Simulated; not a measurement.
**GeO₂ (singlet): the correlation ladder, cc-pVDZ**

Aim: climb from Hartree-Fock through coupled cluster and multireference methods for GeO₂ (singlet) at one geometry and basis, and see what each rung misses.

Computed with an electronic-structure code, Gaussian basis. Level: cc-pVDZ, core rule «outside noble gas», up to 16 orbitals frozen.

The runs, in order: UHF; CCSD(T) on RHF; CCSD(T) on UHF; BCCD(T) on RHF; CISD; CCSDT(Q) on RHF; CCSDT(Q) on UHF; CASSCF and MRCISD+Q, 12 electrons in 10 orbitals; CASSCF and NEVPT2, 12 electrons in 10 orbitals.

21 further runs of the same task are left out: 9 that didn't finish, 12 set aside as unsound or not needed.

## Step 1: The system

The geometry is a PBE0/def2-TZVP stationary point (not a proven minimum) of the parent state, kept for this charge and spin. No spin-orbit coupling is included. The filled d shell of Ge may be among the frozen orbitals whatever the setting's name suggests; the logs give the count.

3 atoms, charge 0, spin multiplicity 1.

Atoms are counted from 1 here; the program's logs count them from 0.

Bond lengths: O1–Ge2 1.738 Å, Ge2–O3 1.738 Å. Angles: O1–Ge2–O3 102.2°.

In the tables R marks a restricted determinant and U an unrestricted one; 'valence' is the active space of 12 electrons in 10 orbitals; energies count from the table's Hartree-Fock row.

## Step 2: UHF

Contents of in.yaml:

```yaml
crystal:
  periodic: [false, false, false]
  atoms:
    - {symbol: O, position_ang: [0.000000, -0.757817, 1.351907]}
    - {symbol: Ge, position_ang: [0.000000, 0.333827, 0.000000]}
    - {symbol: O, position_ang: [0.000000, -0.757817, -1.351907]}
basis:
  gaussian: {orbitals: cc-pVDZ}
magnetization: {spin_polarized: true, initial_magnetization: 0}
hamiltonian: {xc: hf}
output: {orbitals: {seedname: orbitals}}
```

Command:

```console
$ dft run in.yaml --threads 1 --pin off --events-out ev --progress --plain --max-ram 2393MiB
```

The log of the run:

```text
Functional definition: HF
  name "HF"
  cite "Fock, Z. Phys. 61, 126 (1930) doi:10.1007/BF01340294"
  parent pbe
  exchange = exact_x
  correlation = 0
587 factors; integrals over basis functions are off by at most 3.4e-4 eV
mean field evaluation 1: about -60532.3955 eV, gradient 4.1e1 eV
mean field evaluation 2: about -60532.4198 eV, gradient 4.1e1 eV
mean field evaluation 4: about -60541.5099 eV, gradient 3.6e0 eV
mean field evaluation 8: about -60541.7590 eV, gradient 7.2e-1 eV
mean field evaluation 16: about -60541.7854 eV, gradient 2.2e-5 eV
mean field evaluation 32: about -60545.3579 eV, gradient 3.1e-5 eV
mean field evaluation 64: about -60532.3954 eV, gradient 4.1e1 eV
mean field evaluation 96: about -60544.8768 eV, gradient 7.9e-1 eV
mean field evaluation 128: about -60545.0132 eV, gradient 1.3e0 eV
mean field evaluation 160: about -60543.4776 eV, gradient 6.1e0 eV
mean field evaluation 192: about -60538.6361 eV, gradient 2.8e1 eV
mean field evaluation 224: about -60544.0578 eV, gradient 7.1e-1 eV
mean field evaluation 256: about -60541.3314 eV, gradient 5.4e0 eV
mean field evaluation 288: about -60537.2618 eV, gradient 5.1e0 eV
mean field evaluation 320: about -60541.7854 eV, gradient 1.6e-2 eV
mean field evaluation 352: about -60545.3395 eV, gradient 1.3e0 eV
mean field evaluation 384: about -60542.3641 eV, gradient 1.0e0 eV
mean field -60545.35785847 eV, -2225.0008621812 hartree, gradient 7.8e-6 eV, S^2 1.029192; 11 other end points of the search recorded, 0 dependent functions left out
reference -60545.35785847 eV, -2225.0008621812 hartree; 24, 24 occupied and 31, 31 virtual orbitals, 587 factors
Total energy: -60545.35785847 eV, -2225.0008621812 hartree
```

Run time: 8 s. Hardware: 1 thread of Arm Neoverse V1, shared host.

From the report: ⟨S²⟩ of the determinant 1.029 (pure singlet: 0.00). The determinant is far from a pure spin state, so its energy mixes those of several spin states (harmless only where they are near-degenerate, as at dissociation).

The unrestricted solution breaks the spin symmetry, so the restricted determinant is unstable here.

## Step 3: CCSD(T) on RHF

Edit in.yaml of step 2 so:

```diff
@@ -8,4 +8,4 @@
   gaussian: {orbitals: cc-pVDZ}
-magnetization: {spin_polarized: true, initial_magnetization: 0}
-hamiltonian: {xc: hf}
-output: {orbitals: {seedname: orbitals}}
+magnetization: {spin_polarized: false}
+correlation: {method: ccsd_t, electrons: outside_noble_gas}
+output: {forces: true}
```

The command is unchanged.

The log of the run, shortened:

```text
Functional definition: HF
  name "HF"
  cite "Fock, Z. Phys. 61, 126 (1930) doi:10.1007/BF01340294"
  parent pbe
[...]
587 factors; integrals over basis functions are off by at most 3.4e-4 eV
[...]
mean field -60541.78539544 eV, -2224.8695765862 hartree, gradient 1.7e-6 eV, S^2 0.000000; 9 other end points of the search recorded, 0 dependent functions left out; unrestricted orbitals would lower it
[...]
determinant -60541.78539544 eV, -2224.8695765862 hartree, with singles and doubles -60555.44249603 eV, -2225.3714657759 hartree
determinant -60539.85585635 eV, -2224.7986673327 hartree, with singles and doubles -60554.02474584 eV, -2225.3193644176 hartree
determinant -60539.24588717 eV, -2224.7762513789 hartree, with singles and doubles -60553.24463575 eV, -2225.2906959004 hartree
unrestricted determinant -60545.35785847 eV, -2225.0008621812 hartree, S^2 1.0292
16 core orbitals not correlated: weight in the atoms' cores, before any rotation towards them, 0.993 or more for the frozen orbitals, at most 0.006 for the correlated occupied ones
reference -60541.78539544 eV, -2224.8695765862 hartree; 8, 8 occupied and 31, 31 virtual orbitals, 587 factors
second order -13.78819652 eV of doubles, -0.00000000 eV of singles
cycle   1  -13.66139936 eV  change   -4.3e-3 eV  update   8.4e-3
[...]
cycle  15  -13.67230719 eV  change   -1.2e-7 eV  update   3.2e-7
perturbative correction -0.90875856 eV, -0.0333962612 hartree
[...]
Total energy: -60556.36646119 eV, -2225.4054208691 hartree
Atom 0 at     0.000000    -0.757817     1.351907 Å, force    -0.000000     1.207567     1.174611 eV/Å
Atom 1 at     0.000000     0.333827     0.000000 Å, force     0.000000    -2.415134     0.000000 eV/Å
Atom 2 at     0.000000    -0.757817    -1.351907 Å, force    -0.000000     1.207567    -1.174612 eV/Å
Dipole moment:    -0.000000     0.598546    -0.000000 e Å
```

It took 13 s on 1 thread of Arm Neoverse V1, shared host.

From the report: correlation -14.5811 eV; T1 0.050; largest double amplitude 0.25.

## Step 4: CCSD(T) on UHF

Edit in.yaml of step 3 so:

```diff
@@ -8,3 +8,3 @@
   gaussian: {orbitals: cc-pVDZ}
-magnetization: {spin_polarized: false}
+magnetization: {spin_polarized: true, initial_magnetization: 0}
 correlation: {method: ccsd_t, electrons: outside_noble_gas}
```

Launched as before.

The log of the run, shortened:

```text
Functional definition: HF
  name "HF"
  cite "Fock, Z. Phys. 61, 126 (1930) doi:10.1007/BF01340294"
  parent pbe
[...]
587 factors; integrals over basis functions are off by at most 3.4e-4 eV
[...]
mean field -60545.35785847 eV, -2225.0008621812 hartree, gradient 2.9e-6 eV, S^2 1.029192; 28 other end points of the search recorded, 0 dependent functions left out
determinant -60545.35785847 eV, -2225.0008621812 hartree, with singles and doubles -60556.02299053 eV, -2225.3927985552 hartree
determinant -60544.82143667 eV, -2224.9811490435 hartree, with singles and doubles -60555.29166934 eV, -2225.3659229972 hartree
determinant -60544.19547546 eV, -2224.9581453934 hartree, with singles and doubles -60554.45167565 eV, -2225.3350537986 hartree
determinant -60544.07641170 eV, -2224.9537698811 hartree, with singles and doubles -60555.32629181 eV, -2225.3671953495 hartree
[...]
reference -60545.35785847 eV, -2225.0008621812 hartree; 8, 8 occupied and 31, 31 virtual orbitals, 587 factors
second order -9.63569945 eV of doubles, -0.00000000 eV of singles
cycle   1  -10.75210790 eV  change    1.3e-6 eV  update   4.1e-6
[...]
cycle  11  -10.75210060 eV  change    2.8e-7 eV  update   1.3e-7
perturbative correction -0.35609372 eV, -0.0130862030 hartree
WARN: the results are in doubt because among natural orbitals full CI differs from the method by +0.104 eV
[...]
Total energy: -60556.46605280 eV, -2225.4090807933 hartree
Atom 0 at     0.000000    -0.757817     1.351907 Å, force    -0.000000     0.035314     1.022064 eV/Å
Atom 1 at     0.000000     0.333827     0.000000 Å, force    -0.000000    -0.070629    -0.000002 eV/Å
Atom 2 at     0.000000    -0.757817    -1.351907 Å, force    -0.000000     0.035316    -1.022062 eV/Å
Dipole moment:     0.000000     0.469804     0.000000 e Å
In doubt: among natural orbitals full CI differs from the method by +0.104 eV
```

Run time: 38 s. Hardware: 1 thread of Arm Neoverse V1, shared host.

From the report: ⟨S²⟩ of the determinant 1.029 (pure singlet: 0.00); correlation -11.1082 eV; T1 0.073; largest double amplitude 0.06. The determinant is far from a pure spin state, so its energy mixes those of several spin states (harmless only where they are near-degenerate, as at dissociation). Mind the lines of doubt at the end of the log.

## Step 5: BCCD(T) on RHF

Edit in.yaml of step 4 so:

```diff
@@ -8,4 +8,3 @@
   gaussian: {orbitals: cc-pVDZ}
-magnetization: {spin_polarized: true, initial_magnetization: 0}
-correlation: {method: ccsd_t, electrons: outside_noble_gas}
-output: {forces: true}
+magnetization: {spin_polarized: false}
+correlation: {method: bccd_t, electrons: outside_noble_gas}
```

The command is unchanged.

The log of the run, shortened:

```text
Functional definition: HF
  name "HF"
  cite "Fock, Z. Phys. 61, 126 (1930) doi:10.1007/BF01340294"
  parent pbe
[...]
587 factors; integrals over basis functions are off by at most 3.4e-4 eV
[...]
mean field -60541.78539544 eV, -2224.8695765862 hartree, gradient 1.7e-6 eV, S^2 0.000000; 9 other end points of the search recorded, 0 dependent functions left out; unrestricted orbitals would lower it
[...]
determinant -60541.78539544 eV, -2224.8695765862 hartree, with singles and doubles -60555.44249603 eV, -2225.3714657759 hartree
determinant -60539.85585635 eV, -2224.7986673327 hartree, with singles and doubles -60554.02474584 eV, -2225.3193644176 hartree
determinant -60539.24588717 eV, -2224.7762513789 hartree, with singles and doubles -60553.24463575 eV, -2225.2906959004 hartree
unrestricted determinant -60545.35785847 eV, -2225.0008621812 hartree, S^2 1.0292
16 core orbitals not correlated: weight in the atoms' cores, before any rotation towards them, 0.993 or more for the frozen orbitals, at most 0.006 for the correlated occupied ones
reference -60541.78539544 eV, -2224.8695765862 hartree; 8, 8 occupied and 31, 31 virtual orbitals, 587 factors
second order -13.78819652 eV of doubles, -0.00000000 eV of singles
cycle   1  -13.29120698 eV  change    3.7e-1 eV  update   4.9e-2
[...]
cycle  13  -13.48045487 eV  change    2.5e-6 eV  update   8.5e-6
perturbative correction -1.10474219 eV, -0.0405985266 hartree
Total energy: -60556.37059249 eV, -2225.4055726918 hartree
```

Wall time 13 s (1 thread of Arm Neoverse V1, shared host).

From the report: correlation -14.5852 eV; largest double amplitude 0.23.

## Step 6: CISD

Edit in.yaml of step 5 so:

```diff
@@ -8,3 +8,2 @@
   gaussian: {orbitals: cc-pVDZ}
-magnetization: {spin_polarized: false}
-correlation: {method: bccd_t, electrons: outside_noble_gas}
+correlation: {active_space: {ras: {orbitals: [8, 0, 31], electrons: 16, max_holes: 2, max_particles: 2}, fixed_orbitals: true}}
```

Same command.

The log of the run:

```text
Functional definition: HF
  name "HF"
  cite "Fock, Z. Phys. 61, 126 (1930) doi:10.1007/BF01340294"
  parent pbe
  exchange = exact_x
  correlation = 0
587 factors; integrals over basis functions are off by at most 3.4e-4 eV
mean field evaluation 1: about -60532.2803 eV, gradient 5.8e1 eV
mean field evaluation 2: about -60532.3603 eV, gradient 5.9e1 eV
mean field evaluation 4: about -60541.5044 eV, gradient 5.1e0 eV
mean field evaluation 8: about -60541.7591 eV, gradient 1.1e0 eV
mean field evaluation 16: about -60541.7854 eV, gradient 4.5e-5 eV
mean field evaluation 32: about -60539.2807 eV, gradient 1.4e0 eV
mean field evaluation 64: about -60539.8824 eV, gradient 1.6e1 eV
mean field evaluation 96: about -60541.7565 eV, gradient 6.9e-1 eV
mean field -60541.78539544 eV, -2224.8695765862 hartree, gradient 1.7e-6 eV, S^2 0.000000; 8 other end points of the search recorded, 0 dependent functions left out
reference -60541.78539544 eV, -2224.8695765862 hartree; 24, 24 occupied and 31, 31 virtual orbitals, 587 factors
state -60553.59156199 eV, -2225.3034452045 hartree
Total energy: -60553.59156199 eV, -2225.3034452045 hartree
```

Wall time 3.9 s (1 thread of Arm Neoverse V1, shared host).

From the report: 22,643 determinants.

(Part 1 of 2 ends here.)
